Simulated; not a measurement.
# Hf4ScN: a trial structure relaxed, part 2 of 4

The task: take a trial cell of Hf4ScN to zero force and stress.

DFT PBE, scalar-relativistic, plane waves, PAW.

## Step 3: Rough relaxation on the coarse mesh

Changes to input.yaml since step 2:

```diff
@@ -25 +25,6 @@
   eigenvalues: true
+relax:
+  adjacent_minimum: "off"
+  f_tol: 0.04
+  max_steps: 70
+  cell: { stress_tol: 0.4 }
```

The run is started by

```sh
$ dft run input.yaml --threads 1 --pin off --max-ram 2560MiB --backend cpu --events-out ev --progress --plain --runs-dir out
```

What it wrote:

```text
Warning: RAYON_NUM_THREADS=1 ignored (pool sized by the plan → 1); use --threads N
Engine: dft, x86_64-unknown-linux-gnu
[... 5 set-up lines as earlier in the session ...]
  parameter kappa = 0.804
  parameter beta = 0.06672455060314922
  exchange = pbe_x(kappa = kappa, mu = beta*pi^2/3)
  correlation = pbe_c(beta = beta)
Crystal: 6 atoms, lattice volume = 88.826 Å³
Basis set: ecut = 420 eV, 1755 PW (Γ), exchange–correlation on 54×54×80 points (8 copies of the dense FFT grid, shifted against one another)
Bands: 72, of which v1, the nominal top of the filled ones, is band 60 counted from 1 (59 counted from 0)
[... 1 set-up line as earlier in the session ...]
Space group: P4/mmm (ITA 123), of the structure as read, at distance tolerance 4.5e-5 Å
k-points: 18 of 64
Non-local potential: Hf, projectors of the file, l = 0: 3, l = 1: 2, l = 2: 2, l = 3: 3
Non-local potential: Sc, projectors of the file, l = 0: 3, l = 1: 2, l = 2: 3, l = 3: 1
Non-local potential: N, projectors of the file, l = 0: 2, l = 1: 2, l = 2: 1
PAW form: soft (Blöchl's): semilocal exchange-correlation on the pseudo side does not see the compensation charge
PAW one-centre angular grid: Hf, 590 points (default); XC on 64 Gauss nodes
PAW one-centre angular grid: Sc, 590 points (default); XC on 64 Gauss nodes
PAW one-centre angular grid: N, 110 points (default); XC on 64 Gauss nodes
Initial density: superposition of atomic densities (neutral atoms: chi_scale 0, normalization atom), corrected by the library's trained network
Initial wavefunctions: pseudopotential atomic-orbital guess
Functional: x = pbe(κ = 0.804, μ = 0.2195149727645171), c = pbe(β = 0.06672455060314922)
SCF iter   1: F=—  HF=-65397.910751 eV  |F-HF|=—  |Δ(HF+E_count)|=         —  Δρ=1.14e-2  dr2=9.41e-2  ethr=1.77e-3  ⟨swp⟩=4.7  Hψ=3919  notcnv=0  defer=11
preconditioner: auto → Kerker (q_TF=auto, 2.869 Å⁻¹)  [metal: Δε(μ)=0.053 eV  Ē_g=17.418 eV  σ=0.100 eV  W_gap=0.28  n_scr=36 (ndim 8)  ℏωp=41.3 eV  f_vac=0.000  D(μ)=4.69/eV (n_scr^D=36)]
SCF iter   2: F=—  HF=-65397.891550 eV  |F-HF|=—  |Δ(HF+E_count)|=   1.92e-2  Δρ=6.04e-3  dr2=2.85e-2  ethr=7.85e-5  ⟨swp⟩=2.0  Hψ=1780  notcnv=0  defer=14
SCF iter   3: F=—  HF=-65397.887061 eV  |F-HF|=—  |Δ(HF+E_count)|=   4.49e-3  Δρ=1.38e-3  dr2=3.43e-3  ethr=2.38e-5  ⟨swp⟩=2.2  Hψ=2010  notcnv=0  defer=14
SCF iter   4: F=—  HF=-65397.886302 eV  |F-HF|=—  |Δ(HF+E_count)|=   7.59e-4  Δρ=7.79e-4  dr2=1.19e-3  ethr=2.86e-6  ⟨swp⟩=2.1  Hψ=2264  notcnv=0  defer=14
SCF iter   5: F=—  HF=-65397.885906 eV  |F-HF|=—  |Δ(HF+E_count)|=   3.96e-4  Δρ=2.87e-4  dr2=1.85e-4  ethr=9.92e-7  ⟨swp⟩=2.0  Hψ=1933  notcnv=0  defer=14
SCF iter   6: F=—  HF=-65397.885858 eV  |F-HF|=—  |Δ(HF+E_count)|=   4.81e-5  Δρ=9.76e-5  dr2=1.31e-5  ethr=1.54e-7  ⟨swp⟩=2.0  Hψ=1560  notcnv=0  defer=14
SCF iter   7: F=—  HF=-65397.885868 eV  |F-HF|=—  |Δ(HF+E_count)|=   9.64e-6  Δρ=2.35e-5  dr2=5.52e-7  ethr=1.09e-8  ⟨swp⟩=2.7  Hψ=2270  notcnv=0  defer=14
SCF iter   8: F=-65397.885868 eV  HF=-65397.885868 eV  |F-HF|=1.01e-8  |Δ(HF+E_count)|=   2.53e-8  Δρ=6.14e-6  dr2=3.69e-8  ethr=8.33e-11  ⟨swp⟩=10.6  Hψ=6437  notcnv=0
SCF 1 converged in 8 iterations: F = -65397.885868 eV  dr2 = 3.69e-8
relax step   1: F+E_penalty+E_count = -65397.88586756 eV  Δ(F+E_penalty+E_count) = +0.000e0 eV  max|allowed force component| = 1.045e0 eV/Å  Δτ_max = 0.0000 Å  P = +46.664 GPa  Ω = 88.826 Å³  (8 SCF iters, dr2 threshold 1.00e-7 eV, accepted)
Crystal: 6 atoms, lattice volume = 102.599 Å³
Basis set: ecut = 420 eV, 1981 PW (Γ), exchange–correlation on 54×54×80 points (8 copies of the dense FFT grid, shifted against one another)
Initial density: handed on by an earlier stage of this run
Initial wavefunctions: those handed on with the density
SCF iter   1: F=—  HF=-65401.221041 eV  |F-HF|=—  |Δ(HF+E_count)|=         —  Δρ=3.21e-2  dr2=4.65e0  ethr=3.10e-3  ⟨swp⟩=9.7  Hψ=5546  notcnv=0
preconditioner: auto → Kerker (q_TF=auto, 2.800 Å⁻¹)  [metal: Δε(μ)=0.014 eV  Ē_g=17.372 eV  σ=0.100 eV  W_gap=0.08  n_scr=36 (ndim 8)  ℏωp=38.4 eV  f_vac=0.000  D(μ)=8.08/eV (n_scr^D=98)]
SCF iter   2: F=—  HF=-65400.741502 eV  |F-HF|=—  |Δ(HF+E_count)|=   4.80e-1  Δρ=1.13e-2  dr2=6.94e-1  ethr=3.10e-3  ⟨swp⟩=2.3  Hψ=1663  notcnv=0  defer=73
SCF iter   3: F=—  HF=-65400.664274 eV  |F-HF|=—  |Δ(HF+E_count)|=   7.72e-2  Δρ=6.98e-3  dr2=7.37e-2  ethr=5.78e-4  ⟨swp⟩=2.1  Hψ=1510  notcnv=0  defer=74
SCF iter   4: F=—  HF=-65400.658972 eV  |F-HF|=—  |Δ(HF+E_count)|=   5.30e-3  Δρ=3.36e-3  dr2=1.86e-2  ethr=6.14e-5  ⟨swp⟩=2.0  Hψ=2554  notcnv=0  defer=74
SCF iter   5: F=—  HF=-65400.644957 eV  |F-HF|=—  |Δ(HF+E_count)|=   1.40e-2  Δρ=1.55e-3  dr2=4.91e-3  ethr=1.55e-5  ⟨swp⟩=2.0  Hψ=2232  notcnv=0  defer=74
SCF iter   6: F=—  HF=-65400.644547 eV  |F-HF|=—  |Δ(HF+E_count)|=   4.10e-4  Δρ=9.45e-4  dr2=1.53e-3  ethr=4.09e-6  ⟨swp⟩=2.0  Hψ=2406  notcnv=0  defer=74
SCF iter   7: F=—  HF=-65400.644286 eV  |F-HF|=—  |Δ(HF+E_count)|=   2.61e-4  Δρ=1.72e-4  dr2=3.88e-5  ethr=1.27e-6  ⟨swp⟩=2.0  Hψ=2260  notcnv=0  defer=74
SCF iter   8: F=—  HF=-65400.644449 eV  |F-HF|=—  |Δ(HF+E_count)|=   1.63e-4  Δρ=8.32e-5  dr2=9.42e-6  ethr=3.24e-8  ⟨swp⟩=2.0  Hψ=1994  notcnv=0  defer=74
SCF iter   9: F=-65400.644448 eV  HF=-65400.644448 eV  |F-HF|=3.58e-7  |Δ(HF+E_count)|=   1.44e-6  Δρ=2.06e-5  dr2=5.51e-7  ethr=5.00e-10  ⟨swp⟩=10.3  Hψ=7182  notcnv=0
SCF 2 converged in 9 iterations: F = -65400.644448 eV  dr2 = 5.51e-7
relax step   2: F+E_penalty+E_count = -65400.64444759 eV  Δ(F+E_penalty+E_count) = -2.759e0 eV  max|allowed force component| = 1.902e-1 eV/Å  Δτ_max = 0.0339 Å  P = +18.999 GPa  Ω = 102.599 Å³  energy of the carried Pulay correction = -1.399e-2 eV  (9 SCF iters, dr2 threshold 6.00e-7 eV, accepted)
Crystal: 6 atoms, lattice volume = 111.529 Å³
Basis set: ecut = 420 eV, 2177 PW (Γ), exchange–correlation on 54×54×80 points (8 copies of the dense FFT grid, shifted against one another)
iter 1 solved again at ethr=8.98e-4 eV; its pass at ethr=3.10e-3 eV (dr2=1.08e0 eV) is discarded
SCF iter   1: F=—  HF=-65401.579604 eV  |F-HF|=—  |Δ(HF+E_count)|=         —  Δρ=1.50e-2  dr2=1.09e0  ethr=8.98e-4  ⟨swp⟩=1.1  Hψ=5822  notcnv=0
preconditioner: auto → Kerker (q_TF=auto, 2.762 Å⁻¹)  [metal: Δε(μ)=0.049 eV  Ē_g=17.153 eV  σ=0.100 eV  W_gap=0.26  n_scr=36 (ndim 8)  ℏωp=36.9 eV  f_vac=0.000  D(μ)=6.80/eV (n_scr^D=58)]
SCF iter   2: F=—  HF=-65401.478628 eV  |F-HF|=—  |Δ(HF+E_count)|=   1.01e-1  Δρ=4.98e-3  dr2=1.22e-1  ethr=8.98e-4  ⟨swp⟩=2.6  Hψ=1751  notcnv=0
SCF iter   3: F=—  HF=-65401.458227 eV  |F-HF|=—  |Δ(HF+E_count)|=   2.04e-2  Δρ=3.69e-3  dr2=4.09e-2  ethr=1.01e-4  ⟨swp⟩=2.0  Hψ=2248  notcnv=0  defer=2
SCF iter   4: F=—  HF=-65401.445955 eV  |F-HF|=—  |Δ(HF+E_count)|=   1.23e-2  Δρ=2.36e-3  dr2=1.25e-2  ethr=3.41e-5  ⟨swp⟩=2.0  Hψ=1998  notcnv=0  defer=2
SCF iter   5: F=—  HF=-65401.443801 eV  |F-HF|=—  |Δ(HF+E_count)|=   2.15e-3  Δρ=1.32e-3  dr2=1.61e-3  ethr=1.04e-5  ⟨swp⟩=2.0  Hψ=2420  notcnv=0  defer=5
SCF iter   6: F=—  HF=-65401.442692 eV  |F-HF|=—  |Δ(HF+E_count)|=   1.11e-3  Δρ=5.59e-4  dr2=3.72e-4  ethr=1.34e-6  ⟨swp⟩=3.0  Hψ=2932  notcnv=0  defer=5
SCF iter   7: F=—  HF=-65401.442885 eV  |F-HF|=—  |Δ(HF+E_count)|=   1.94e-4  Δρ=3.01e-4  dr2=6.18e-5  ethr=3.10e-7  ⟨swp⟩=2.0  Hψ=1934  notcnv=0  defer=9
SCF iter   8: F=—  HF=-65401.442855 eV  |F-HF|=—  |Δ(HF+E_count)|=   3.01e-5  Δρ=8.87e-5  dr2=1.15e-5  ethr=5.15e-8  ⟨swp⟩=3.0  Hψ=2612  notcnv=0  defer=12
SCF iter   9: F=—  HF=-65401.442843 eV  |F-HF|=—  |Δ(HF+E_count)|=   1.24e-5  Δρ=2.62e-5  dr2=1.01e-6  ethr=9.57e-9  ⟨swp⟩=2.0  Hψ=2201  notcnv=0  defer=12
SCF iter  10: F=-65401.442842 eV  HF=-65401.442842 eV  |F-HF|=3.78e-8  |Δ(HF+E_count)|=   4.83e-7  Δρ=8.91e-6  dr2=1.01e-7  ethr=5.00e-10  ⟨swp⟩=8.8  Hψ=5569  notcnv=0
SCF 3 converged in 10 iterations: F = -65401.442842 eV  dr2 = 1.01e-7
relax step   3: F+E_penalty+E_count = -65401.44284231 eV  Δ(F+E_penalty+E_count) = -7.984e-1 eV  max|allowed force component| = 3.469e-1 eV/Å  Δτ_max = 0.0131 Å  P = +7.801 GPa  Ω = 111.529 Å³  energy of the carried Pulay correction = -2.205e-2 eV  (10 SCF iters, dr2 threshold 6.00e-7 eV, accepted)
[... from here on, the SCF cycles and remarks between the steps are left out ...]
relax step   4: F+E_penalty+E_count = -65401.74068637 eV  Δ(F+E_penalty+E_count) = -2.978e-1 eV  max|allowed force component| = 2.751e-1 eV/Å  Δτ_max = 0.0380 Å  P = +1.336 GPa  Ω = 118.544 Å³  energy of the carried Pulay correction = -2.789e-2 eV  (10 SCF iters, dr2 threshold 6.00e-7 eV, accepted)
relax step   5: F+E_penalty+E_count = -65401.88312053 eV  Δ(F+E_penalty+E_count) = -1.424e-1 eV  max|allowed force component| = 3.981e-1 eV/Å  Δτ_max = 0.0456 Å  P = -0.515 GPa  Ω = 121.646 Å³  energy of the carried Pulay correction = -3.036e-2 eV  (10 SCF iters, dr2 threshold 6.00e-7 eV, accepted)
relax step   6: F+E_penalty+E_count = -65402.01965416 eV  Δ(F+E_penalty+E_count) = -1.365e-1 eV  max|allowed force component| = 8.986e-2 eV/Å  Δτ_max = 0.0655 Å  P = -1.129 GPa  Ω = 123.157 Å³  energy of the carried Pulay correction = -3.153e-2 eV  (10 SCF iters, dr2 threshold 6.00e-7 eV, accepted)
relax step   7: F+E_penalty+E_count = -65402.03040181 eV  Δ(F+E_penalty+E_count) = -1.075e-2 eV  max|allowed force component| = 1.326e-1 eV/Å  Δτ_max = 0.0447 Å  P = -0.937 GPa  Ω = 122.800 Å³  energy of the carried Pulay correction = -3.126e-2 eV  (10 SCF iters, dr2 threshold 6.00e-7 eV, accepted)
relax step   8: F+E_penalty+E_count = -65402.04307380 eV  Δ(F+E_penalty+E_count) = -1.267e-2 eV  max|allowed force component| = 4.817e-2 eV/Å  Δτ_max = 0.0219 Å  P = +1.363 GPa  Ω = 120.534 Å³  energy of the carried Pulay correction = -2.948e-2 eV  (9 SCF iters, dr2 threshold 6.00e-7 eV, accepted)
relax step   9: F+E_penalty+E_count = -65402.04712632 eV  Δ(F+E_penalty+E_count) = -4.053e-3 eV  max|allowed force component| = 6.521e-2 eV/Å  Δτ_max = 0.0027 Å  P = -0.139 GPa  Ω = 121.906 Å³  energy of the carried Pulay correction = -3.056e-2 eV  (6 SCF iters, dr2 threshold 6.00e-7 eV, accepted)
relax step  10: F+E_penalty+E_count = -65402.04776237 eV  Δ(F+E_penalty+E_count) = -6.360e-4 eV  max|allowed force component| = 4.411e-3 eV/Å  Δτ_max = 0.0036 Å  P = -0.009 GPa  Ω = 121.859 Å³  energy of the carried Pulay correction = -3.052e-2 eV  (8 SCF iters, dr2 threshold 4.66e-7 eV, accepted)
relax step  11: F+E_penalty+E_count = -65402.37628547 eV  Δ(F+E_penalty+E_count) = -3.285e-1 eV  max|allowed force component| = 2.765e-2 eV/Å  Δτ_max = 0.0000 Å  P = +3.186 GPa  Ω = 121.859 Å³  stress off target by 7.12e0 GPa  SCF on the basis re-selected at this cell (its energy is not comparable with the rows above)  (9 SCF iters)
relax step  12: F+E_penalty+E_count = -65402.54957054 eV  Δ(F+E_penalty+E_count) = -1.733e-1 eV  max|allowed force component| = 5.018e-2 eV/Å  Δτ_max = 0.0359 Å  P = +1.878 GPa  Ω = 124.698 Å³  energy of the carried Pulay correction = -2.074e-3 eV  (9 SCF iters, dr2 threshold 6.00e-7 eV, accepted)
relax step  13: F+E_penalty+E_count = -65402.65479409 eV  Δ(F+E_penalty+E_count) = -1.052e-1 eV  max|allowed force component| = 1.240e-1 eV/Å  Δτ_max = 0.0368 Å  P = +0.953 GPa  Ω = 127.234 Å³  energy of the carried Pulay correction = -4.194e-3 eV  (8 SCF iters, dr2 threshold 6.00e-7 eV, accepted)
relax step  14: F+E_penalty+E_count = -65402.68714097 eV  Δ(F+E_penalty+E_count) = -3.235e-2 eV  max|allowed force component| = 7.727e-2 eV/Å  Δτ_max = 0.0164 Å  P = +0.157 GPa  Ω = 129.067 Å³  energy of the carried Pulay correction = -5.902e-3 eV  (8 SCF iters, dr2 threshold 6.00e-7 eV, accepted)
relax step  15: F+E_penalty+E_count = -65402.68799103 eV  Δ(F+E_penalty+E_count) = -8.501e-4 eV  max|allowed force component| = 2.580e-2 eV/Å  Δτ_max = 0.0037 Å  P = +0.026 GPa  Ω = 129.104 Å³  energy of the carried Pulay correction = -5.945e-3 eV  (5 SCF iters, dr2 threshold 6.00e-7 eV, accepted)
Basis set: ecut = 420 eV, 2499 PW (Γ), exchange–correlation on 54×54×108 points (8 copies of the dense FFT grid, shifted against one another)
iter 1 solved again at ethr=1.40e-7 eV; its pass at ethr=3.10e-3 eV (dr2=1.68e-4 eV) is discarded
SCF iter   1: F=—  HF=-65402.702731 eV  |F-HF|=—  |Δ(HF+E_count)|=         —  Δρ=4.55e-4  dr2=4.98e-5  ethr=1.40e-7  ⟨swp⟩=3.9  Hψ=7397  notcnv=0
preconditioner: auto → LDOS  [metal: Δε(μ)=0.047 eV  Ē_g=16.755 eV  σ=0.100 eV  W_gap=0.25  n_scr=38 (ndim 8)  ℏωp=34.3 eV  f_vac=0.031  D(μ)=8.33/eV (n_scr^D=76)  β→1.0]
SCF iter   2: F=—  HF=-65402.702867 eV  |F-HF|=—  |Δ(HF+E_count)|=   1.36e-4  Δρ=9.71e-5  dr2=1.22e-5  ethr=4.15e-8  ⟨swp⟩=2.0  Hψ=2183  notcnv=0
SCF iter   3: F=—  HF=-65402.702867 eV  |F-HF|=—  |Δ(HF+E_count)|=   5.87e-7  Δρ=4.75e-5  dr2=2.15e-6  ethr=1.02e-8  ⟨swp⟩=2.1  Hψ=2383  notcnv=0
SCF iter   4: F=—  HF=-65402.702861 eV  |F-HF|=—  |Δ(HF+E_count)|=   5.57e-6  Δρ=1.04e-5  dr2=7.10e-8  ethr=1.79e-9  ⟨swp⟩=2.1  Hψ=2382  notcnv=0
SCF iter   5: F=—  HF=-65402.702861 eV  |F-HF|=—  |Δ(HF+E_count)|=   3.21e-8  Δρ=2.78e-6  dr2=1.29e-8  ethr=5.91e-11  ⟨swp⟩=2.1  Hψ=2400  notcnv=0
SCF iter   6: F=-65402.702861 eV  HF=-65402.702861 eV  |F-HF|=1.32e-9  |Δ(HF+E_count)|=   2.68e-9  Δρ=7.90e-7  dr2=1.96e-9  ethr=3.20e-12  ⟨swp⟩=5.1  Hψ=4749  notcnv=0
SCF 16 converged in 6 iterations: F = -65402.702861 eV  dr2 = 1.96e-9
relax step  16: F+E_penalty+E_count = -65402.70286110 eV  Δ(F+E_penalty+E_count) = -1.487e-2 eV  max|allowed force component| = 2.970e-2 eV/Å  Δτ_max = 0.0000 Å  P = +0.103 GPa  Ω = 129.104 Å³  stress off target by 1.77e-1 GPa  SCF on the basis re-selected at this cell (its energy is not comparable with the rows above)  (6 SCF iters)
basis re-selected at this cell: Δ(F+E_penalty+E_count) = -1.487e-2 eV, ΔP = +0.076 GPa vs the last step (what re-selecting the basis moved, of the pressure what is left beyond the Pulay correction that the steps carried, after the strain that the cell walked since its last selection, with what the two solves' SCF thresholds leave and, on support functions, any second-order correction that the steps lacked; it is no measure of the basis error at this ecutwfc). The dense FFT grid was sized anew with the basis: this SCF ran on 27×27×54 points, the steps before it on 30×30×50, so part of this shift can come from that change (see relax.cell in the input reference). This SCF's stress stands 1.77e-1 GPa from its target on what of the cell is left free (relax.cell.stress_tol is 4.00e-1 GPa) and its largest allowed force component is 2.97e-2 eV/Å (relax.f_tol is 4.00e-2 eV/Å): within both
SCF converged after 6 iterations
Free energy (F): -65402.702861 eV
Harris-Foulkes:  -65402.702861 eV  (|F-HF|=1.32e-9)
Internal energy: -65402.661228 eV  (E = F + TS)
E sigma→0 (E₀):  -65402.682045 eV
Entropy (-TS):   -0.041633 eV (-6.939 meV/atom)
Fermi energy:    15.695817 eV
--- Per-component energies (eV) ---
  E_band       = -344.275878
  E_kinetic    = 2096.217325
  E_local      = -28973.798559  (includes V_loc(G=0)·N_el)
  E_nonlocal   = -4848.747289
  E_hartree    = 13552.193233
  E_xc         = -1365.914690
  E_vxc        = -1272.027122  (∫ρ·V_xc dr)
  E_paw        = -28794.830385  (= ΣΔE_a)
  E_vpaw       = 5549.688044  (= ΣTr[D̂ρ^β])
  E_aug_tail   = 0.000093  (compensation charges beyond the density's cutoff)
  E_ewald      = -17067.780957
  E_smearing   = -0.041633  (= −TS)
  E_closure    = 0.000000  (closes the sum)
  Σ components = -65402.702861   (vs F -65402.702861, Δ=0.00e0)
--- Forces (eV/Å), atoms counted from 1 ---
  atom   1  Hf     0.00000000    -0.00000000    -0.02970358
  atom   2  Hf     0.00000000    -0.00000000     0.02970358
  atom   3  Hf    -0.00000000     0.00000000     0.02970358
  atom   4  Hf    -0.00000000     0.00000000    -0.02970358
  atom   5  Sc    -0.00000000     0.00000000     0.00000000
  atom   6  N     -0.00000000     0.00000000     0.00000000
  max |Σ_I F_I| component: 1.04e-17 eV/Å
--- Stress (GPa, compression-positive) ---
        0.065045       0.000000      -0.000000
        0.000000       0.065045      -0.000000
       -0.000000      -0.000000       0.177471
  P = ⅓ Tr σ = 0.1025 GPa (1.025 kbar)
--- Band table (eV; the first three rows and the last of 18) ---
  k-point 0: bands = ["-46.0658", "-46.0271", "-45.8983", "-45.8621", "-34.1696", "-15.2389", "-15.2389", "-15.1570", "-15.1570", "-15.1536", "-14.8213", "-14.5739", "-14.3127", "-14.2135", "-14.2135", "-14.1584", "-14.1584", "-12.7943", "-12.7943", "-12.6920", "0.6593", "3.9949", "3.9976", "3.9976", "3.9992", "4.0175", "4.0188", "4.0298", "4.0298", "4.0381", "4.0381", "4.0500", "4.0507", "4.0507", "4.0526", "4.0690", "4.0706", "4.0734", "4.0756", "4.0756", "4.0880", "4.0880", "4.0950", "4.0950", "4.1019", "4.1076", "4.1166", "4.1215", "4.1215", "9.2605", "10.3565", "10.8589", "10.8589", "12.2549", "13.0289", "13.9536", "13.9630", "14.5182", "15.2527", "15.9711", "15.9711", "16.1559", "16.8558", "16.9959", "16.9959", "17.4191", "17.6770", "17.9849", "18.4862", "19.0703", "19.0703", "20.0087"]
  k-point 1: bands = ["-46.0658", "-46.0271", "-45.8983", "-45.8621", "-34.1696", "-15.2386", "-15.2386", "-15.1574", "-15.1574", "-15.1568", "-14.8211", "-14.5692", "-14.3129", "-14.2133", "-14.2133", "-14.1586", "-14.1586", "-12.7943", "-12.7943", "-12.6938", "0.6602", "3.9953", "3.9976", "3.9976", "3.9993", "4.0175", "4.0184", "4.0299", "4.0299", "4.0381", "4.0381", "4.0498", "4.0507", "4.0507", "4.0526", "4.0690", "4.0707", "4.0734", "4.0756", "4.0756", "4.0880", "4.0880", "4.0949", "4.0949", "4.1019", "4.1076", "4.1164", "4.1216", "4.1216", "9.2106", "10.5512", "10.8560", "10.8560", "11.9568", "13.2572", "13.9408", "13.9630", "14.5046", "15.4778", "15.5319", "16.0171", "16.0171", "16.9724", "16.9724", "17.1223", "17.2799", "17.7767", "17.9933", "18.4256", "18.8970", "18.8970", "20.2822"]
  k-point 2: bands = ["-46.0657", "-46.0271", "-45.8983", "-45.8621", "-34.1696", "-15.2382", "-15.2382", "-15.1599", "-15.1578", "-15.1578", "-14.8209", "-14.5645", "-14.3132", "-14.2131", "-14.2131", "-14.1589", "-14.1589", "-12.7943", "-12.7943", "-12.6956", "0.6611", "3.9956", "3.9975", "3.9975", "3.9993", "4.0174", "4.0180", "4.0299", "4.0299", "4.0381", "4.0381", "4.0497", "4.0507", "4.0507", "4.0527", "4.0690", "4.0708", "4.0735", "4.0756", "4.0756", "4.0881", "4.0881", "4.0949", "4.0949", "4.1019", "4.1076", "4.1162", "4.1216", "4.1216", "9.1681", "10.8164", "10.8533", "10.8533", "11.6217", "13.5295", "13.8651", "13.9729", "14.4906", "15.0980", "15.9518", "16.0681", "16.0681", "16.3923", "16.9416", "16.9416", "17.6258", "18.0016", "18.0994", "18.2450", "18.7771", "18.7771", "20.5234"]
  k-point 17: bands = ["-45.9808", "-45.9808", "-45.9435", "-45.9435", "-34.1673", "-15.4685", "-15.3867", "-15.3483", "-15.3026", "-14.9742", "-14.9742", "-14.4376", "-14.4376", "-14.1110", "-14.0892", "-14.0603", "-14.0419", "-12.8113", "-12.8113", "-12.6933", "1.0411", "3.9829", "3.9886", "3.9914", "3.9963", "4.0028", "4.0028", "4.0061", "4.0325", "4.0331", "4.0331", "4.0341", "4.0363", "4.0363", "4.0519", "4.0536", "4.0536", "4.0575", "4.0771", "4.0797", "4.0797", "4.0854", "4.1079", "4.1113", "4.1113", "4.1393", "4.1424", "4.1438", "4.1476", "10.2096", "10.2096", "11.7846", "12.8857", "14.0805", "14.1388", "14.1388", "14.5992", "15.1183", "15.1183", "15.3940", "15.5827", "15.5827", "16.3231", "16.7319", "16.7319", "18.1038", "18.1202", "18.3349", "18.3349", "18.4417", "19.1386", "19.1386"]
--- Relaxed structure (14 steps of the walk, 14 accepted, 2 SCFs on fresh bases) ---
  F+E_penalty+E_count = -65402.70286110 eV   max|allowed force component| = 2.970e-2 eV/Å   (the final SCF, on the basis selected at the relaxed cell)
  cell:  # Å, volume = 129.1042 Å³
    - [4.004364517044522, -7.129145870610703e-34, 5.160654510915711e-33]
    - [-3.192154867437628e-35, 4.004364517044522, -1.8727308555634084e-33]
    - [6.808614930876206e-33, -2.7111202458915483e-33, 8.051433254917752]
  atoms:
    - { symbol: Hf, position: [0.5, 6.419484799323832e-34, 0.6778216033309041] }
    - { symbol: Hf, position: [1.6754663532645645e-33, 0.5, 0.322178396669096] }
    - { symbol: Hf, position: [0.5, 6.663633924693977e-34, 0.322178396669096] }
    - { symbol: Hf, position: [1.4679419505434225e-33, 0.5, 0.6778216033309041] }
    - { symbol: Sc, position: [-3.294123630814904e-33, -7.810785121175973e-34, -4.81031901736269e-19] }
    - { symbol: N, position: [0.5, 0.5, 0.5000000000000001] }
```

It took 6 min on 1 thread of Intel Xeon at 2.50GHz (Skylake/Cascade Lake), shared host; peak memory 0.52 GiB.

Relaxation path:

```
step  energy from step 1 (eV/cell)  largest force component (eV/Å)  pressure (GPa)  volume (Å³)
   1                        0.0000                          1.0451           46.66        88.83
   2                       -2.7586                          0.1902           19.00       102.60
   3                       -3.5570                          0.3469            7.80       111.53
   4                       -3.8548                          0.2751            1.34       118.54
   5                       -3.9973                          0.3981           -0.51       121.65
   6                       -4.1338                          0.0899           -1.13       123.16
   7                       -4.1445                          0.1326           -0.94       122.80
   8                       -4.1572                          0.0482            1.36       120.53
   9                       -4.1613                          0.0652           -0.14       121.91
  10                       -4.1619                          0.0044           -0.01       121.86
  11                       -4.4904                          0.0277            3.19       121.86
  12                       -4.6637                          0.0502            1.88       124.70
  13                       -4.7689                          0.1240            0.95       127.23
  14                       -4.8013                          0.0773            0.16       129.07
  15                       -4.8021                          0.0258            0.03       129.10
  16                       -4.8170                          0.0297            0.10       129.10
```

Step 1 is the start. Steps 11, 16 each repeat the geometry before them on a plane-wave basis chosen anew, so the energy can jump there without any move.

|  | before | after | change |
| --- | --- | --- | --- |
| a (Å) | 3.944 | 4.004 | +1.5 % |
| b (Å) | 3.944 | 4.004 | +1.5 % |
| c (Å) | 5.710 | 8.051 | +41.0 % |
| volume (Å³/atom) | 14.80 | 21.52 | +45.3 % |
| shortest distance (Å) | 2.373 | 2.461 | +3.7 % |
| space group (0.01 Å) | P4/mmm | P4/mmm | same |

Forces and stress were held to the start's 16 operations: a distortion of lower symmetry was not tested.

(Part 2 of 4 ends here.)
